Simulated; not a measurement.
# C2H5AlO: single points with varied inputs, part 2 of 2

Gaussian basis; the settings change from run to run. Earlier steps stand in the parts before.

## (7) wB97X-V/cc-pVTZ-DK

Contents of in.yaml:

```yaml
crystal:
  periodic: [false, false, false]
  atoms:
    - {symbol: C, position_ang: [-0.623688, 0.804073, -1.111927]}
    - {symbol: Al, position_ang: [-0.021588, -0.783553, -0.171007]}
    - {symbol: C, position_ang: [0.889735, -0.494540, 1.623256]}
    - {symbol: O, position_ang: [0.949778, 0.636847, 2.055435]}
    - {symbol: H, position_ang: [-0.088152, 0.923714, -2.060005]}
    - {symbol: H, position_ang: [-0.462020, 1.704550, -0.515251]}
    - {symbol: H, position_ang: [-1.687203, 0.741211, -1.363623]}
    - {symbol: H, position_ang: [-0.205776, -2.266219, -0.720574]}
    - {symbol: H, position_ang: [1.337312, -1.312385, 2.246496]}
basis:
  gaussian: {orbitals: cc-pVTZ-DK}
hamiltonian: {xc: {name: wB97X-V}}
output: {forces: true}
```

Command:

```sh
> dft run in.yaml --threads 2 --pin off --events-out ev --progress --plain --max-ram 4352MiB
```

Log, shortened:

```text
Functional definition: wB97X-V
  name "wB97X-V"
  cite "Mardirossian & Head-Gordon, Phys. Chem. Chem. Phys. 16, 9904 (2014) doi:10.1039/C3CP54374A"
  cite "Becke, J. Chem. Phys. 107, 8554 (1997) doi:10.1063/1.475007"
  cite "Vydrov & Van Voorhis, J. Chem. Phys. 133, 244103 (2010) doi:10.1063/1.3521275"
[...]
      + integral(e_c_pw_opposite_spin*poly(b97_u_opposite, cos0, cos1)) + vv10(b, c)
1081 factors; their error is unknown
273 factors; integrals over basis functions are off by at most 1.2e-5 eV
[...]
mean field -10812.08376759 eV, -397.3367497653 hartree, gradient 4.0e-5 eV, S^2 0.000000; 0 other end points of the search recorded, 0 dependent functions left out
[...]
reference -10812.08376544 eV, -397.3367496862 hartree; 19, 19 occupied and 175, 175 virtual orbitals, 1081 factors
Total energy: -10812.08376544 eV, -397.3367496862 hartree
Relativity: scalar
Atom 0 at    -0.623688     0.804073    -1.111927 Å, force    -0.017136     0.036382    -0.030624 eV/Å
Atom 1 at    -0.021588    -0.783553    -0.171007 Å, force     0.028973    -0.058537     0.056469 eV/Å
Atom 2 at     0.889735    -0.494540     1.623256 Å, force    -0.016164    -0.465206    -0.159070 eV/Å
Atom 3 at     0.949778     0.636847     2.055435 Å, force     0.014509     0.382957     0.132817 eV/Å
Atom 4 at    -0.088152     0.923714    -2.060005 Å, force     0.000632     0.012274    -0.011157 eV/Å
Atom 5 at    -0.462020     1.704550    -0.515251 Å, force    -0.001598     0.013819    -0.000083 eV/Å
Atom 6 at    -1.687203     0.741211    -1.363623 Å, force    -0.011217     0.012229    -0.004883 eV/Å
Atom 7 at    -0.205776    -2.266219    -0.720574 Å, force     0.007868     0.018468     0.013096 eV/Å
Atom 8 at     1.337312    -1.312385     2.246496 Å, force    -0.005867     0.047614     0.003435 eV/Å
Dipole moment:    -0.092037    -0.274308    -0.273705 e Å
```

Run time: 12 s. Hardware: 2 threads of Arm Neoverse V1, shared host; peak memory 0.5 GiB.

Largest force 0.492 eV/Å, dipole 1.91 D.

## (8) wB97/cc-pVTZ-DK

This run has coordinates scaled by 1.12.

Contents of in.yaml:

```yaml
crystal:
  periodic: [false, false, false]
  atoms:
    - {symbol: C, position_ang: [-0.698531, 0.900562, -1.245358]}
    - {symbol: Al, position_ang: [-0.024178, -0.877579, -0.191528]}
    - {symbol: C, position_ang: [0.996504, -0.553884, 1.818047]}
    - {symbol: O, position_ang: [1.063751, 0.713268, 2.302087]}
    - {symbol: H, position_ang: [-0.098730, 1.034560, -2.307206]}
    - {symbol: H, position_ang: [-0.517463, 1.909097, -0.577082]}
    - {symbol: H, position_ang: [-1.889667, 0.830156, -1.527258]}
    - {symbol: H, position_ang: [-0.230470, -2.538165, -0.807043]}
    - {symbol: H, position_ang: [1.497790, -1.469871, 2.516076]}
basis:
  gaussian: {orbitals: cc-pVTZ-DK}
hamiltonian: {xc: {name: wB97}}
```

Launched as before.

Log, shortened:

```text
Functional definition: wB97
  name "wB97"
  cite "Chai & Head-Gordon, J. Chem. Phys. 128, 084106 (2008) doi:10.1063/1.2834918"
  cite "Becke, J. Chem. Phys. 107, 8554 (1997) doi:10.1063/1.475007"
[...]
  # The coefficients of nought are those of the uniform gas.
[...]
      + integral(e_c_pw_opposite_spin*poly(b97_u_opposite, 1, cos1, cos2, cos3, cos4))
1067 factors; their error is unknown
363 factors; integrals over basis functions are off by at most 3.8e-5 eV
[...]
mean field -10810.99334123 eV, -397.2966773358 hartree, gradient 8.5e-5 eV, S^2 0.000000; 0 other end points of the search recorded, 0 dependent functions left out
reference -10810.99332908 eV, -397.2966768892 hartree; 19, 19 occupied and 175, 175 virtual orbitals, 1067 factors
Total energy: -10810.99332908 eV, -397.2966768892 hartree
Relativity: scalar
```

Run time: 6 s. Hardware: 2 threads of Arm Neoverse V1, shared host.

## (9) r2SCAN0/x2c-TZVPPall

This run has multiplicity 3, restricted open-shell orbitals, coordinates scaled by 0.96.

Contents of in.yaml:

```yaml
crystal:
  periodic: [false, false, false]
  atoms:
    - {symbol: C, position_ang: [-0.598741, 0.771910, -1.067450]}
    - {symbol: Al, position_ang: [-0.020724, -0.752211, -0.164167]}
    - {symbol: C, position_ang: [0.854146, -0.474758, 1.558326]}
    - {symbol: O, position_ang: [0.911787, 0.611373, 1.973217]}
    - {symbol: H, position_ang: [-0.084625, 0.886766, -1.977605]}
    - {symbol: H, position_ang: [-0.443540, 1.636368, -0.494641]}
    - {symbol: H, position_ang: [-1.619715, 0.711563, -1.309078]}
    - {symbol: H, position_ang: [-0.197545, -2.175570, -0.691751]}
    - {symbol: H, position_ang: [1.283820, -1.259890, 2.156636]}
basis:
  gaussian: {orbitals: x2c-TZVPPall}
magnetization: {spin_polarized: false, initial_magnetization: 2}
hamiltonian: {xc: {name: r2SCAN0}}
output: {forces: true}
```

Same command.

Log, shortened:

```text
Functional definition: r2SCAN0
  name "r2SCAN0"
  cite "Bursch, Neugebauer, Ehlert & Grimme, J. Chem. Phys. 156, 134105 (2022) doi:10.1063/5.0086040"
  cite "Furness, Kaplan, Ning, Perdew & Sun, J. Phys. Chem. Lett. 11, 8208 (2020) doi:10.1021/acs.jpclett.0c02405"
  cite "Furness, Kaplan, Ning, Perdew & Sun, J. Phys. Chem. Lett. 11, 9248 (2020) doi:10.1021/acs.jpclett.0c03077"
  parent r2scan
[...]
1092 factors; their error is unknown
[...]
mean field -10808.78854554 eV, -397.2156525884 hartree, gradient 5.8e-5 eV, S^2 2.000000; 0 other end points of the search recorded, 0 dependent functions left out
[...]
reference -10808.78855852 eV, -397.2156530656 hartree; 20, 18 occupied and 185, 187 virtual orbitals, 1092 factors
Total energy: -10808.78855852 eV, -397.2156530656 hartree
Relativity: scalar
Atom 0 at    -0.598741     0.771910    -1.067450 Å, force     0.102469    -0.131599     0.193994 eV/Å
Atom 1 at    -0.020724    -0.752211    -0.164167 Å, force     0.244459    -0.673839     0.345356 eV/Å
Atom 2 at     0.854146    -0.474758     1.558326 Å, force    -0.356787    -4.429396    -1.818457 eV/Å
Atom 3 at     0.911787     0.611373     1.973217 Å, force     0.285507     5.702114     2.041426 eV/Å
Atom 4 at    -0.084625     0.886766    -1.977605 Å, force     0.724707     0.169447    -1.225392 eV/Å
Atom 5 at    -0.443540     1.636368    -0.494641 Å, force     0.175538     1.275911     0.739077 eV/Å
Atom 6 at    -1.619715     0.711563    -1.309078 Å, force    -1.413267    -0.071532    -0.295904 eV/Å
Atom 7 at    -0.197545    -2.175570    -0.691751 Å, force     0.049090    -0.768832    -0.063795 eV/Å
Atom 8 at     1.283820    -1.259890     2.156636 Å, force     0.188284    -1.072274     0.083695 eV/Å
Dipole moment:     0.016941    -0.110326    -0.019078 e Å
```

Wall time 15 s (2 threads of Arm Neoverse V1, shared host); peak memory 0.62 GiB.

Largest force 6.063 eV/Å, dipole 0.54 D.

## (10) r2SCAN0/STO-3G

Set apart from the defaults: atoms shaken by 0.08 Å, D3(BJ) with three-body dispersion.

Contents of in.yaml:

```yaml
crystal:
  periodic: [false, false, false]
  atoms:
    - {symbol: C, position_ang: [-0.646993, 0.788231, -1.128961]}
    - {symbol: Al, position_ang: [0.055303, -0.840583, -0.178013]}
    - {symbol: C, position_ang: [0.901505, -0.417914, 1.635465]}
    - {symbol: O, position_ang: [0.800273, 0.659766, 1.989762]}
    - {symbol: H, position_ang: [-0.038819, 0.883961, -1.898405]}
    - {symbol: H, position_ang: [-0.395843, 1.820348, -0.504204]}
    - {symbol: H, position_ang: [-1.752631, 0.846310, -1.240789]}
    - {symbol: H, position_ang: [-0.049669, -2.236319, -0.768992]}
    - {symbol: H, position_ang: [1.278386, -1.283585, 2.325287]}
basis:
  gaussian: {orbitals: STO-3G}
hamiltonian: {xc: {name: r2SCAN0}, dispersion: d3bjatm}
output: {forces: true}
```

Same command.

Log, shortened:

```text
Functional definition: r2SCAN0
  name "r2SCAN0"
  cite "Bursch, Neugebauer, Ehlert & Grimme, J. Chem. Phys. 156, 134105 (2022) doi:10.1063/5.0086040"
  cite "Furness, Kaplan, Ning, Perdew & Sun, J. Phys. Chem. Lett. 11, 8208 (2020) doi:10.1021/acs.jpclett.0c02405"
  cite "Furness, Kaplan, Ning, Perdew & Sun, J. Phys. Chem. Lett. 11, 9248 (2020) doi:10.1021/acs.jpclett.0c03077"
  parent r2scan
[...]
371 factors; integrals over basis functions are off by at most 6.2e-5 eV
[...]
mean field -10660.49992848 eV, -391.7661464252 hartree, gradient 6.6e-5 eV, S^2 0.000000; 0 other end points of the search recorded, 0 dependent functions left out
[...]
reference -10660.49993314 eV, -391.7661465967 hartree; 19, 19 occupied and 10, 10 virtual orbitals, 371 factors
Total energy: -10660.54733003 eV, -391.7678884000 hartree
Atom 0 at    -0.646993     0.788231    -1.128961 Å, force    -1.880667     1.695269     8.859310 eV/Å
Atom 1 at     0.055303    -0.840583    -0.178013 Å, force    -0.214659     1.216910     0.137218 eV/Å
Atom 2 at     0.901505    -0.417914     1.635465 Å, force    -0.372686   -13.336481    -5.850261 eV/Å
Atom 3 at     0.800273     0.659766     1.989762 Å, force    -0.404877    12.586292     5.154558 eV/Å
Atom 4 at    -0.038819     0.883961    -1.898405 Å, force     2.341343     0.585481    -5.651697 eV/Å
Atom 5 at    -0.395843     1.820348    -0.504204 Å, force    -0.760929    -3.712539    -1.605792 eV/Å
Atom 6 at    -1.752631     0.846310    -1.240789 Å, force     1.208936    -0.369697    -0.963232 eV/Å
Atom 7 at    -0.049669    -2.236319    -0.768992 Å, force     0.016057     0.489001     0.179074 eV/Å
Atom 8 at     1.278386    -1.283585     2.325287 Å, force     0.067484     0.845764    -0.259178 eV/Å
Dipole moment:    -0.002805    -0.324123    -0.162720 e Å
```

It took 1.4 s on 2 threads of Arm Neoverse V1, shared host.

Largest force 14.568 eV/Å, dipole 1.74 D.

## (11) All runs side by side

| level | charge | multiplicity | geometry | functions | energy (eV) | time |
| --- | --- | --- | --- | --- | --- | --- |
| wB97M-V/def2-TZVP | 0 | 1 | relaxed | 160 | -10798.146 | 8 s |
| HF/def2-SVP | 0 | 1 | shaken | 85 | -10751.263 | 0.6 s |
| wB97X/def2-mTZVP | 0 | 1 | relaxed | 99 | -10798.658 | 1.2 s |
| B2GP-PLYP/aug-cc-pVTZ | 0 | 1 | relaxed | 303 | -10792.125 | 43 s |
| B3LYP/def2-TZVPD | 0 | 1 | scaled, point charge | 202 | -10793.870 | 7 s |
| wB97X-V/cc-pVTZ-DK | 0 | 1 | relaxed | 194 | -10812.084 | 12 s |
| wB97/cc-pVTZ-DK | 0 | 1 | scaled | 194 | -10810.993 | 6 s |
| r2SCAN0/x2c-TZVPPall | 0 | 3 | scaled | 205 | -10808.789 | 15 s |
| r2SCAN0/STO-3G | 0 | 1 | shaken | 29 | -10660.547 | 1.4 s |

## (12) What came out

What follows sums up all 2 parts.

| quantity | value |
| --- | --- |
| runs | 9 |
| quickest | HF/def2-SVP, 0.6 s |
| slowest | B2GP-PLYP/aug-cc-pVTZ, 43 s |
| spread of total energies, same state and geometry | 20.0 eV |
| dipole, same state and geometry | 1.91 to 1.99 D |

**Reading.** Run time spans a factor of 72, from HF/def2-SVP to B2GP-PLYP/aug-cc-pVTZ. The jobs differ in tasks and options as well as level. The totals spread over 20 eV; they can't be compared across methods or bases. Some of these runs are scalar-relativistic and others not, which shifts the totals of all-electron atoms past neon by eV; core potentials, where a basis has them, take the core out of the total altogether. At the PBE0-D4/def2-TZVP geometry and in the same state, runs without warnings or point charges leave forces up to 0.86 eV/Å (B2GP-PLYP/aug-cc-pVTZ), against 15.4 eV/Å where the atoms were moved. At that geometry and state the dipole changes by 4 % between the lowest and highest value.
